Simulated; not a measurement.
**BeMoC4: what a guessed cell relaxes into**

Where does this trial cell of BeMoC4 go when cell and atoms are let free?

Method: DFT PBE, scalar-relativistic, plane waves, PAW.

**1. The starting structure**

Symmetry: F-43m, No. 216, cubic system. The conventional cell has a = 6.702 Å, b = 6.702 Å, c = 6.702 Å, α = 90.00°, β = 90.00°, γ = 90.00°. Be (site symmetry -43m) is surrounded by 12 C at 2.78 Å and 4 Mo at 2.90 Å. Around Mo (site symmetry -43m) lie 12 C at 2.78 Å and 4 Be at 2.90 Å. Around C (site symmetry 3m) lie 6 C at 2.36 to 2.38 Å and 3 Mo at 2.78 Å and 3 Be at 2.78 Å.

As a file:

```cif
data_structure
_symmetry_space_group_name_H-M 'P 1'
_symmetry_Int_Tables_number 1
_cell_length_a 4.7392
_cell_length_b 4.7392
_cell_length_c 4.7392
_cell_angle_alpha 60.000
_cell_angle_beta 60.000
_cell_angle_gamma 60.000
_cell_volume 75.26
loop_
_atom_site_label
_atom_site_type_symbol
_atom_site_fract_x
_atom_site_fract_y
_atom_site_fract_z
_atom_site_occupancy
Be1 Be 0.75000 0.75000 0.75000 1
Mo1 Mo 0.50000 0.50000 0.50000 1
C1 C 0.62379 0.12540 0.12540 1
C2 C 0.12540 0.62379 0.12540 1
C3 C 0.12540 0.12540 0.62379 1
C4 C 0.12540 0.12540 0.12540 1
```

Recipe of the guess: species swapped into a database cell of ScNi4Au (F-43m, No. 216), with Be on the Sc sites, C on the Ni sites and Mo on the Au sites. Its size is a rough estimate.

**2. The guess as it stands, on a coarse mesh**

input.yaml

```yaml
crystal:
  lattice:
    - [0.0, 3.35109947, 3.35109947]
    - [3.35109947, 0.0, 3.35109947]
    - [3.35109947, 3.35109947, 0.0]
  atoms:
    - { symbol: Be, position: [0.75, 0.75, 0.75] }
    - { symbol: Mo, position: [0.5, 0.5, 0.5] }
    - { symbol: C, position: [0.62379314, 0.12540229, 0.12540229] }
    - { symbol: C, position: [0.12540229, 0.62379314, 0.12540229] }
    - { symbol: C, position: [0.12540229, 0.12540229, 0.62379314] }
    - { symbol: C, position: [0.12540229, 0.12540229, 0.12540229] }
basis:
  ecutwfc: 420
kpoints:
  mp_grid: { grid: [4, 4, 4] }
hamiltonian:
  xc: pbe
scf:
  occupations: { method: gaussian, width: 0.1 }
  lower_state_search: "off"
output:
  forces: true
  stress: true
  eigenvalues: true
```

Command:

```console
dft run input.yaml --threads 1 --pin off --max-ram 2560MiB --backend cpu --events-out ev --progress --plain --runs-dir out
```

The log of the run, cut to the lines that bear on the results:

```text
[...]
SCF converged after 6 iterations
Free energy (F): -6033.101296 eV
[...]
E sigma→0 (E₀):  -6033.084152 eV
Entropy (-TS):   -0.034288 eV (-5.715 meV/atom)
Fermi energy:    7.898334 eV
[...]
--- Forces (eV/Å), atoms counted from 1 ---
  atom   1  Be    -0.00000000     0.00000000     0.00000000
  atom   2  Mo     0.00000000     0.00000000     0.00000000
  atom   3  C     -0.25668172     0.25668172     0.25668172
  atom   4  C      0.25668172    -0.25668172     0.25668172
  atom   5  C      0.25668172     0.25668172    -0.25668172
  atom   6  C     -0.25668172    -0.25668172    -0.25668172
[...]
--- Stress (GPa, compression-positive) ---
      -36.578190       0.000000       0.000000
        0.000000     -36.578190      -0.000000
        0.000000      -0.000000     -36.578190
  P = ⅓ Tr σ = -36.5782 GPa (-365.782 kbar)
--- Band table (eV; the first three rows and the last of 8) ---
  k-point 0: bands = ["-53.4199", "-27.4161", "-27.4161", "-27.4161", "-5.3849", "0.6869", "0.6869", "0.6869", "2.4359", "3.8049", "3.8049", "3.8049", "4.7577", "4.7577", "7.3299", "8.7841", "8.7841", "8.7841", "10.5261", "10.5261", "11.6309", "11.6309"]
[...]
```

Wall time 0.72 s (1 thread of Intel Xeon 6975P-C (Granite Rapids), shared host); peak memory 0.33 GiB.

From the probe: pressure -36.6 GPa, largest force 0.44 eV/Å, gap on this mesh none (metal). A guess like this is first relaxed loosely on the coarse mesh.

**3. A loose first relaxation**

Edit input.yaml of step 2 so:

```diff
@@ -25 +25,6 @@
   eigenvalues: true
+relax:
+  adjacent_minimum: "off"
+  f_tol: 0.04
+  max_steps: 70
+  cell: { stress_tol: 0.4 }
```

Command:

```console
dft run input.yaml --threads 1 --pin off --max-ram 2560MiB --backend cpu --events-out ev --progress --plain --runs-dir out
```

The log of the run:

```text
Warning: RAYON_NUM_THREADS=1 ignored (pool sized by the plan → 1); use --threads N
Engine: dft, x86_64-unknown-linux-gnu
Pseudopotentials: kind: paw
Pseudopotential: Be, paw, valence charge 2, recommended cutoff 420 eV (normal), Be.paw
Pseudopotential: Mo, paw, valence charge 14, recommended cutoff 420 eV (normal), Mo.paw
Pseudopotential: C, paw, valence charge 4, recommended cutoff 420 eV (normal), C.paw
Functional definition: PBE
  parameter kappa = 0.804
  parameter beta = 0.06672455060314922
  exchange = pbe_x(kappa = kappa, mu = beta*pi^2/3)
  correlation = pbe_c(beta = beta)
Crystal: 6 atoms, lattice volume = 75.265 Å³
Basis set: ecut = 420 eV, 1459 PW (Γ), exchange–correlation on 64×64×64 points (8 copies of the dense FFT grid, shifted against one another)
Bands: 22, of which v1, the nominal top of the filled ones, is band 16 counted from 1 (15 counted from 0)
Symmetry: 24 space group operations
Space group: F-43m (ITA 216), of the structure as read, at distance tolerance 4.2e-5 Å
k-points: 8 of 64 (time reversal used)
Non-local potential: Be, projectors of the file, l = 0: 2, l = 1: 2, l = 2: 1
Non-local potential: Mo, projectors of the file, l = 0: 3, l = 1: 2, l = 2: 2, l = 3: 1
Non-local potential: C, projectors of the file, l = 0: 2, l = 1: 2, l = 2: 1
PAW form: soft (Blöchl's): semilocal exchange-correlation on the pseudo side does not see the compensation charge
PAW one-centre angular grid: Be, 110 points (default); XC on 64 Gauss nodes
PAW one-centre angular grid: Mo, 590 points (default); XC on 64 Gauss nodes
PAW one-centre angular grid: C, 110 points (default); XC on 64 Gauss nodes
Initial density: superposition of atomic densities (neutral atoms: chi_scale 0, normalization atom), corrected by the library's trained network
Initial wavefunctions: pseudopotential atomic-orbital guess
Functional: x = pbe(κ = 0.804, μ = 0.2195149727645171), c = pbe(β = 0.06672455060314922)
SCF iter   1: F=—  HF=-6033.105047 eV  |F-HF|=—  |Δ(HF+E_count)|=         —  Δρ=6.51e-3  dr2=3.86e-2  ethr=1.77e-3  ⟨swp⟩=5.0  Hψ=747  notcnv=0
preconditioner: auto → Kerker (q_TF=auto, 2.366 Å⁻¹)  [metal: Δε(μ)=0.033 eV  Ē_g=6.285 eV  σ=0.100 eV  W_gap=0.18  n_scr=14 (ndim 8)  ℏωp=21.0 eV  f_vac=0.000  D(μ)=6.66/eV (n_scr^D=64)]
SCF iter   2: F=—  HF=-6033.101951 eV  |F-HF|=—  |Δ(HF+E_count)|=   3.10e-3  Δρ=3.31e-3  dr2=9.18e-3  ethr=1.21e-4  ⟨swp⟩=1.0  Hψ=240  notcnv=0
SCF iter   3: F=—  HF=-6033.101283 eV  |F-HF|=—  |Δ(HF+E_count)|=   6.69e-4  Δρ=4.96e-4  dr2=1.58e-4  ethr=2.87e-5  ⟨swp⟩=2.5  Hψ=247  notcnv=0
SCF iter   4: F=—  HF=-6033.101287 eV  |F-HF|=—  |Δ(HF+E_count)|=   4.21e-6  Δρ=1.22e-4  dr2=1.20e-5  ethr=4.95e-7  ⟨swp⟩=2.2  Hψ=264  notcnv=0
SCF iter   5: F=—  HF=-6033.101296 eV  |F-HF|=—  |Δ(HF+E_count)|=   9.19e-6  Δρ=2.83e-5  dr2=2.70e-7  ethr=3.76e-8  ⟨swp⟩=1.2  Hψ=170  notcnv=0
SCF iter   6: F=-6033.101296 eV  HF=-6033.101296 eV  |F-HF|=1.75e-9  |Δ(HF+E_count)|=   1.26e-7  Δρ=3.85e-6  dr2=9.62e-9  ethr=3.13e-10  ⟨swp⟩=6.6  Hψ=602  notcnv=0
SCF 1 converged in 6 iterations: F = -6033.101296 eV  dr2 = 9.62e-9
relax step   1: F+E_penalty+E_count = -6033.10129617 eV  Δ(F+E_penalty+E_count) = +0.000e0 eV  max|allowed force component| = 2.567e-1 eV/Å  Δτ_max = 0.0000 Å  P = -36.578 GPa  Ω = 75.265 Å³  (6 SCF iters, dr2 threshold 1.00e-7 eV, accepted)
Crystal: 6 atoms, lattice volume = 64.788 Å³
Basis set: ecut = 420 eV, 1243 PW (Γ), exchange–correlation on 64×64×64 points (8 copies of the dense FFT grid, shifted against one another)
Initial density: handed on by an earlier stage of this run
Initial wavefunctions: those handed on with the density
iter 1 solved again at ethr=1.63e-3 eV; its pass at ethr=3.10e-3 eV (dr2=5.22e-1 eV) is discarded
SCF iter   1: F=—  HF=-6035.509784 eV  |F-HF|=—  |Δ(HF+E_count)|=         —  Δρ=2.01e-2  dr2=5.25e-1  ethr=1.63e-3  ⟨swp⟩=1.0  Hψ=1142  notcnv=0
preconditioner: auto → Kerker (q_TF=auto, 2.426 Å⁻¹)  [metal: Δε(μ)=0.108 eV  Ē_g=7.110 eV  σ=0.100 eV  W_gap=0.50  n_scr=14 (ndim 8)  ℏωp=22.6 eV  f_vac=0.000  D(μ)=4.03/eV (n_scr^D=50)]
SCF iter   2: F=—  HF=-6035.470677 eV  |F-HF|=—  |Δ(HF+E_count)|=   3.91e-2  Δρ=9.69e-3  dr2=1.18e-1  ethr=1.63e-3  ⟨swp⟩=1.0  Hψ=176  notcnv=0
SCF iter   3: F=—  HF=-6035.459664 eV  |F-HF|=—  |Δ(HF+E_count)|=   1.10e-2  Δρ=1.12e-3  dr2=6.98e-4  ethr=3.69e-4  ⟨swp⟩=1.5  Hψ=181  notcnv=0
SCF iter   4: F=—  HF=-6035.459641 eV  |F-HF|=—  |Δ(HF+E_count)|=   2.25e-5  Δρ=3.65e-4  dr2=1.62e-4  ethr=2.18e-6  ⟨swp⟩=3.0  Hψ=318  notcnv=0
SCF iter   5: F=—  HF=-6035.459621 eV  |F-HF|=—  |Δ(HF+E_count)|=   2.04e-5  Δρ=6.01e-5  dr2=4.55e-6  ethr=5.06e-7  ⟨swp⟩=1.9  Hψ=187  notcnv=0
SCF iter   6: F=-6035.459621 eV  HF=-6035.459621 eV  |F-HF|=3.80e-8  |Δ(HF+E_count)|=   4.05e-7  Δρ=8.18e-6  dr2=6.25e-8  ethr=1.87e-9  ⟨swp⟩=5.1  Hψ=721  notcnv=0
SCF 2 converged in 6 iterations: F = -6035.459621 eV  dr2 = 6.25e-8
relax step   2: F+E_penalty+E_count = -6035.45962053 eV  Δ(F+E_penalty+E_count) = -2.358e0 eV  max|allowed force component| = 6.308e-1 eV/Å  Δτ_max = 0.0173 Å  P = -32.312 GPa  Ω = 64.788 Å³  energy of the carried Pulay correction = +1.603e-2 eV  (6 SCF iters, dr2 threshold 6.00e-7 eV, accepted)
Crystal: 6 atoms, lattice volume = 55.409 Å³
Basis set: ecut = 420 eV, 1067 PW (Γ), exchange–correlation on 64×64×64 points (8 copies of the dense FFT grid, shifted against one another)
iter 1 solved again at ethr=2.80e-3 eV; its pass at ethr=3.10e-3 eV (dr2=8.97e-1 eV) is discarded
SCF iter   1: F=—  HF=-6037.946395 eV  |F-HF|=—  |Δ(HF+E_count)|=         —  Δρ=3.36e-2  dr2=9.09e-1  ethr=2.80e-3  ⟨swp⟩=1.0  Hψ=1158  notcnv=0
preconditioner: auto → none  [insulator: Δε(μ)=0.183 eV  Ē_g=8.206 eV  σ=0.100 eV  W_gap=0.64  n_scr=14 (ndim 8)  ℏωp=24.4 eV  f_vac=0.000  D(μ)=2.33/eV (n_scr^D=14)  ε∞_Penn≈9.9]
SCF iter   2: F=—  HF=-6037.828195 eV  |F-HF|=—  |Δ(HF+E_count)|=   1.18e-1  Δρ=1.10e-2  dr2=9.61e-2  ethr=2.80e-3  ⟨swp⟩=2.1  Hψ=232  notcnv=0
SCF iter   3: F=—  HF=-6037.818122 eV  |F-HF|=—  |Δ(HF+E_count)|=   1.01e-2  Δρ=3.93e-3  dr2=6.26e-3  ethr=3.00e-4  ⟨swp⟩=2.0  Hψ=231  notcnv=0
SCF iter   4: F=—  HF=-6037.817013 eV  |F-HF|=—  |Δ(HF+E_count)|=   1.11e-3  Δρ=1.05e-3  dr2=2.01e-4  ethr=1.96e-5  ⟨swp⟩=2.0  Hψ=257  notcnv=0
SCF iter   5: F=—  HF=-6037.817105 eV  |F-HF|=—  |Δ(HF+E_count)|=   9.19e-5  Δρ=1.03e-4  dr2=5.67e-6  ethr=6.29e-7  ⟨swp⟩=2.1  Hψ=282  notcnv=0
SCF iter   6: F=-6037.817105 eV  HF=-6037.817105 eV  |F-HF|=3.33e-8  |Δ(HF+E_count)|=   1.19e-7  Δρ=2.18e-5  dr2=1.62e-7  ethr=1.87e-9  ⟨swp⟩=6.4  Hψ=795  notcnv=0
SCF 3 converged in 6 iterations: F = -6037.817105 eV  dr2 = 1.62e-7
relax step   3: F+E_penalty+E_count = -6037.81710461 eV  Δ(F+E_penalty+E_count) = -2.357e0 eV  max|allowed force component| = 1.730e0 eV/Å  Δτ_max = 0.0904 Å  P = -22.331 GPa  Ω = 55.409 Å³  energy of the carried Pulay correction = +3.258e-2 eV  (6 SCF iters, dr2 threshold 6.00e-7 eV, accepted)
[... 11 lines left out ...]
relax step   4: F+E_penalty+E_count = -6040.47091982 eV  Δ(F+E_penalty+E_count) = -2.654e0 eV  max|allowed force component| = 6.160e-1 eV/Å  Δτ_max = 0.1917 Å  P = +6.126 GPa  Ω = 47.001 Å³  energy of the carried Pulay correction = +4.957e-2 eV  (6 SCF iters, dr2 threshold 6.00e-7 eV, accepted)
[... 12 lines left out ...]
relax step   5: F+E_penalty+E_count = -6038.22752833 eV  Δ(F+E_penalty+E_count) = +2.243e0 eV  max|allowed force component| = 6.109e0 eV/Å  Δτ_max = 0.1998 Å  P = +21.908 GPa  Ω = 52.709 Å³  energy of the carried Pulay correction = +3.780e-2 eV  (7 SCF iters, dr2 threshold 6.00e-7 eV, rejected (line search))
[... 11 lines left out ...]
relax step   6: F+E_penalty+E_count = -6040.51357431 eV  Δ(F+E_penalty+E_count) = -4.265e-2 eV  max|allowed force component| = 3.574e-1 eV/Å  Δτ_max = 0.0324 Å  P = -8.305 GPa  Ω = 51.047 Å³  energy of the carried Pulay correction = +4.112e-2 eV  (8 SCF iters, accepted)
[... 11 lines left out ...]
relax step   7: F+E_penalty+E_count = -6040.57340523 eV  Δ(F+E_penalty+E_count) = -5.983e-2 eV  max|allowed force component| = 4.814e-2 eV/Å  Δτ_max = 0.0053 Å  P = -1.227 GPa  Ω = 49.410 Å³  energy of the carried Pulay correction = +4.447e-2 eV  (6 SCF iters, dr2 threshold 6.00e-7 eV, accepted)
[... 12 lines left out ...]
relax step   8: F+E_penalty+E_count = -6040.57503637 eV  Δ(F+E_penalty+E_count) = -1.631e-3 eV  max|allowed force component| = 3.688e-3 eV/Å  Δτ_max = 0.0008 Å  P = +0.003 GPa  Ω = 49.151 Å³  energy of the carried Pulay correction = +4.501e-2 eV  (6 SCF iters, dr2 threshold 6.00e-7 eV, accepted)
Basis set: ecut = 420 eV, 941 PW (Γ), exchange–correlation on 60×60×60 points (8 copies of the dense FFT grid, shifted against one another)
Initial wavefunctions: pseudopotential atomic-orbital guess (no wavefunctions were taken with the density)
iter 1 solved again at ethr=8.75e-7 eV; its pass at ethr=3.10e-3 eV (dr2=2.80e-4 eV) is discarded
SCF iter   1: F=—  HF=-6040.561516 eV  |F-HF|=—  |Δ(HF+E_count)|=         —  Δρ=7.50e-4  dr2=3.94e-5  ethr=8.75e-7  ⟨swp⟩=2.9  Hψ=1245  notcnv=0
preconditioner: auto → none  [insulator: Δε(μ)=0.372 eV  Ē_g=9.917 eV  σ=0.100 eV  W_gap=0.81  n_scr=14 (ndim 8)  ℏωp=25.9 eV  f_vac=0.000  D(μ)=2.29/eV (n_scr^D=14)  ε∞_Penn≈7.8]
SCF iter   2: F=—  HF=-6040.561585 eV  |F-HF|=—  |Δ(HF+E_count)|=   6.85e-5  Δρ=3.73e-4  dr2=7.86e-6  ethr=1.23e-7  ⟨swp⟩=2.4  Hψ=271  notcnv=0
SCF iter   3: F=—  HF=-6040.561608 eV  |F-HF|=—  |Δ(HF+E_count)|=   2.31e-5  Δρ=3.08e-5  dr2=5.96e-8  ethr=2.46e-8  ⟨swp⟩=2.0  Hψ=261  notcnv=0
SCF iter   4: F=—  HF=-6040.561612 eV  |F-HF|=—  |Δ(HF+E_count)|=   4.02e-6  Δρ=2.71e-6  dr2=2.26e-9  ethr=1.86e-10  ⟨swp⟩=2.0  Hψ=266  notcnv=0
iter 5 did not close the SCF: its close was put off for the readings that it lacked (scf_convergence_deferred on its scf_iter line)
SCF iter   5: F=-6040.561612 eV  HF=-6040.561612 eV  |F-HF|=9.55e-11  |Δ(HF+E_count)|=  3.72e-10  Δρ=7.49e-7  dr2=1.86e-10  ethr=7.07e-12  ⟨swp⟩=2.0  Hψ=296  notcnv=0
SCF iter   6: F=-6040.561612 eV  HF=-6040.561612 eV  |F-HF|=5.46e-12  |Δ(HF+E_count)|=  1.55e-11  Δρ=1.89e-7  dr2=1.29e-11  ethr=1.00e-12  ⟨swp⟩=1.8  Hψ=524  notcnv=0
SCF 9 converged in 6 iterations: F = -6040.561612 eV  dr2 = 1.29e-11
relax step   9: F+E_penalty+E_count = -6040.56161171 eV  Δ(F+E_penalty+E_count) = +1.342e-2 eV  max|allowed force component| = 2.515e-3 eV/Å  Δτ_max = 0.0000 Å  P = -0.337 GPa  Ω = 49.151 Å³  stress off target by 3.37e-1 GPa  SCF on the basis re-selected at this cell (its energy is not comparable with the rows above)  (6 SCF iters)
basis re-selected at this cell: Δ(F+E_penalty+E_count) = +1.342e-2 eV, ΔP = -0.340 GPa vs the last step (what re-selecting the basis moved, of the pressure what is left beyond the Pulay correction that the steps carried, after the strain that the cell walked since its last selection, with what the two solves' SCF thresholds leave and, on support functions, any second-order correction that the steps lacked; it is no measure of the basis error at this ecutwfc). The dense FFT grid was sized anew with the basis: this SCF ran on 30×30×30 points, the steps before it on 32×32×32, so part of this shift can come from that change (see relax.cell in the input reference). This SCF's stress stands 3.37e-1 GPa from its target on what of the cell is left free (relax.cell.stress_tol is 4.00e-1 GPa) and its largest allowed force component is 2.51e-3 eV/Å (relax.f_tol is 4.00e-2 eV/Å): within both
SCF converged after 6 iterations
Free energy (F): -6040.561612 eV
Harris-Foulkes:  -6040.561612 eV  (|F-HF|=5.46e-12)
Internal energy: -6040.550126 eV  (E = F + TS)
E sigma→0 (E₀):  -6040.555869 eV
Entropy (-TS):   -0.011486 eV (-1.914 meV/atom)
Fermi energy:    14.664161 eV
--- Per-component energies (eV) ---
  E_band       = -41.850595
  E_kinetic    = 811.295830
  E_local      = -1299.290314  (includes V_loc(G=0)·N_el)
  E_nonlocal   = 256.603658
  E_hartree    = 421.847696
  E_xc         = -394.180804
  E_vxc        = -486.513851  (∫ρ·V_xc dr)
  E_paw        = -3654.358270  (= ΣΔE_a)
  E_vpaw       = -167.641455  (= ΣTr[D̂ρ^β])
  E_aug_tail   = 0.000062  (compensation charges beyond the density's cutoff)
  E_ewald      = -2182.467983
  E_smearing   = -0.011486  (= −TS)
  E_closure    = -0.000000  (closes the sum)
  Σ components = -6040.561612   (vs F -6040.561612, Δ=0.00e0)
--- Forces (eV/Å), atoms counted from 1 ---
  atom   1  Be     0.00000000    -0.00000000    -0.00000000
  atom   2  Mo    -0.00000000     0.00000000     0.00000000
  atom   3  C      0.00251467    -0.00251467    -0.00251467
  atom   4  C     -0.00251467     0.00251467    -0.00251467
  atom   5  C     -0.00251467    -0.00251467     0.00251467
  atom   6  C      0.00251467     0.00251467     0.00251467
  max |Σ_I F_I| component: 1.59e-16 eV/Å
--- Stress (GPa, compression-positive) ---
       -0.336923       0.000000       0.000000
        0.000000      -0.336923       0.000000
        0.000000       0.000000      -0.336923
  P = ⅓ Tr σ = -0.3369 GPa (-3.369 kbar)
--- Band table (eV; the first three rows and the last of 8) ---
  k-point 0: bands = ["-47.0416", "-21.1331", "-21.1331", "-21.1331", "-6.9048", "4.6808", "4.8055", "4.8055", "4.8055", "8.4255", "8.4255", "8.4255", "8.7636", "8.7636", "15.3255", "16.3394", "16.3394", "16.3394", "18.2722", "18.2722", "19.7863", "19.7863"]
  k-point 1: bands = ["-47.0408", "-21.1548", "-21.1359", "-21.1359", "-6.7155", "2.5920", "4.2119", "4.2119", "6.2465", "9.0334", "9.0334", "9.8077", "10.1073", "10.1073", "14.5743", "15.0784", "15.0784", "16.7537", "16.9565", "16.9565", "19.8814", "20.6264"]
  k-point 2: bands = ["-47.0400", "-21.1765", "-21.1387", "-21.1387", "-6.5106", "1.6301", "3.7833", "3.7833", "6.6453", "9.8789", "9.8789", "11.5957", "11.9109", "11.9109", "13.3371", "13.3766", "13.3766", "15.5399", "15.5399", "17.2459", "19.7264", "20.4212"]
  k-point 7: bands = ["-47.0395", "-21.1604", "-21.1591", "-21.1501", "-6.5042", "2.6679", "3.0233", "3.1123", "8.2080", "8.8369", "9.1479", "10.4939", "10.7891", "13.4792", "13.6639", "14.4002", "14.6019", "15.9900", "16.6546", "17.6964", "18.1932", "18.6742"]
--- Relaxed structure (8 steps of the walk, 7 accepted, 1 SCFs on fresh bases) ---
  F+E_penalty+E_count = -6040.56161171 eV   max|allowed force component| = 2.515e-3 eV/Å   (the final SCF, on the basis selected at the relaxed cell)
  cell:  # Å, volume = 49.1514 Å³
    - [-1.6942543307394402e-34, 2.90738200525148, 2.9073820052514794]
    - [2.90738200525148, -2.6897268089401863e-33, 2.9073820052514794]
    - [2.90738200525148, 2.90738200525148, -7.049204196574699e-34]
  atoms:
    - { symbol: Be, position: [0.7500000000000002, 0.7500000000000002, 0.75] }
    - { symbol: Mo, position: [0.5000000000000001, 0.5000000000000001, 0.4999999999999999] }
    - { symbol: C, position: [0.7110921100488536, 0.09630262998371547, 0.09630262998371536] }
    - { symbol: C, position: [0.09630262998371536, 0.7110921100488534, 0.09630262998371547] }
    - { symbol: C, position: [0.09630262998371544, 0.09630262998371544, 0.7110921100488535] }
    - { symbol: C, position: [0.09630262998371546, 0.09630262998371543, 0.09630262998371544] }
```

Run time: 7.5 s. Hardware: 1 thread of Intel Xeon 6975P-C (Granite Rapids), shared host; peak memory 0.4 GiB.

The steps of the relaxation:

```csv
step,energy from step 1 (eV/cell),largest force component (eV/Å),pressure (GPa),volume (Å³)
1,0.0000,0.2567,-36.58,75.26
2,-2.3583,0.6308,-32.31,64.79
3,-4.7158,1.7303,-22.33,55.41
4,-7.3696,0.6160,6.13,47.00
5,-5.1262,6.1087,21.91,52.71
6,-7.4123,0.3574,-8.31,51.05
7,-7.4721,0.0481,-1.23,49.41
8,-7.4737,0.0037,0.00,49.15
9,-7.4603,0.0025,-0.34,49.15
```

Step 1 is the start. Step 9 repeats the geometry before it on a plane-wave basis chosen anew for that cell, so its energy need not be comparable with the rows above. Step 5 was tried and not accepted.

Lengths and angles in the start's conventional setting:

|  | before | after | change |
| --- | --- | --- | --- |
| a (Å) | 6.702 | 5.815 | -13.2 % |
| b (Å) | 6.702 | 5.815 | -13.2 % |
| c (Å) | 6.702 | 5.815 | -13.2 % |
| volume (Å³/atom) | 12.54 | 8.19 | -34.7 % |
| shortest distance (Å) | 2.362 | 1.584 | -32.9 % |
| space group (0.01 Å) | F-43m | F-43m | same |

The run keeps the 24 symmetry operations of the start, so it could not have lowered the symmetry.

**4. Coarse relaxation, continued**

The end of the coarse run is made exact in the group found at a tolerance of 0.06 Å and reduced to its primitive cell.

input.yaml

```yaml
crystal:
  lattice:
    - [0.0, 2.9073820053, 2.9073820053]
    - [2.9073820053, 0.0, 2.9073820053]
    - [2.9073820053, 2.9073820053, 0.0]
  atoms:
    - { symbol: Be, position: [0.25, 0.25, 0.25] }
    - { symbol: Mo, position: [0.5, 0.5, 0.5] }
    - { symbol: C, position: [0.90369737, 0.90369737, 0.28890789] }
    - { symbol: C, position: [0.28890789, 0.90369737, 0.90369737] }
    - { symbol: C, position: [0.90369737, 0.90369737, 0.90369737] }
    - { symbol: C, position: [0.90369737, 0.28890789, 0.90369737] }
basis:
  ecutwfc: 420
kpoints:
  mp_grid: { grid: [6, 6, 6] }
hamiltonian:
  xc: pbe
scf:
  occupations: { method: gaussian, width: 0.1 }
  lower_state_search: "off"
output:
  forces: true
  stress: true
  eigenvalues: true
relax:
  adjacent_minimum: "off"
  f_tol: 0.04
  max_steps: 70
  cell: { stress_tol: 0.4 }
```

Command:

```console
dft run input.yaml --threads 1 --pin off --max-ram 2560MiB --backend cpu --events-out ev --progress --plain --runs-dir out
```

The log of the run, cut to the lines that bear on the results:

```text
[...]
relax step   4: F+E_penalty+E_count = -6040.55748135 eV  Δ(F+E_penalty+E_count) = +5.380e-4 eV  max|allowed force component| = 8.786e-3 eV/Å  Δτ_max = 0.0000 Å  P = +0.116 GPa  Ω = 49.027 Å³  stress off target by 1.16e-1 GPa  SCF on the basis re-selected at this cell (its energy is not [...]
SCF converged after 6 iterations
Free energy (F): -6040.557481 eV
[...]
E sigma→0 (E₀):  -6040.551011 eV
[...]
    - [2.9049171630465165, 2.9049171630465165, -3.490329842533479e-33]
  atoms:
    - { symbol: Be, position: [0.25, 0.25, 0.25] }
    - { symbol: Mo, position: [0.5, 0.5, 0.5] }
    - { symbol: C, position: [0.9033271862363775, 0.9033271862363775, 0.29001844129086807] }
    - { symbol: C, position: [0.29001844129086807, 0.9033271862363775, 0.9033271862363776] }
    - { symbol: C, position: [0.9033271862363775, 0.9033271862363775, 0.9033271862363775] }
    - { symbol: C, position: [0.9033271862363775, 0.29001844129086807, 0.9033271862363776] }
```

Run time: 4 s. Hardware: 1 thread of Intel Xeon 6975P-C (Granite Rapids), shared host; peak memory 0.4 GiB.

(Part 1 of 2 ends here.)
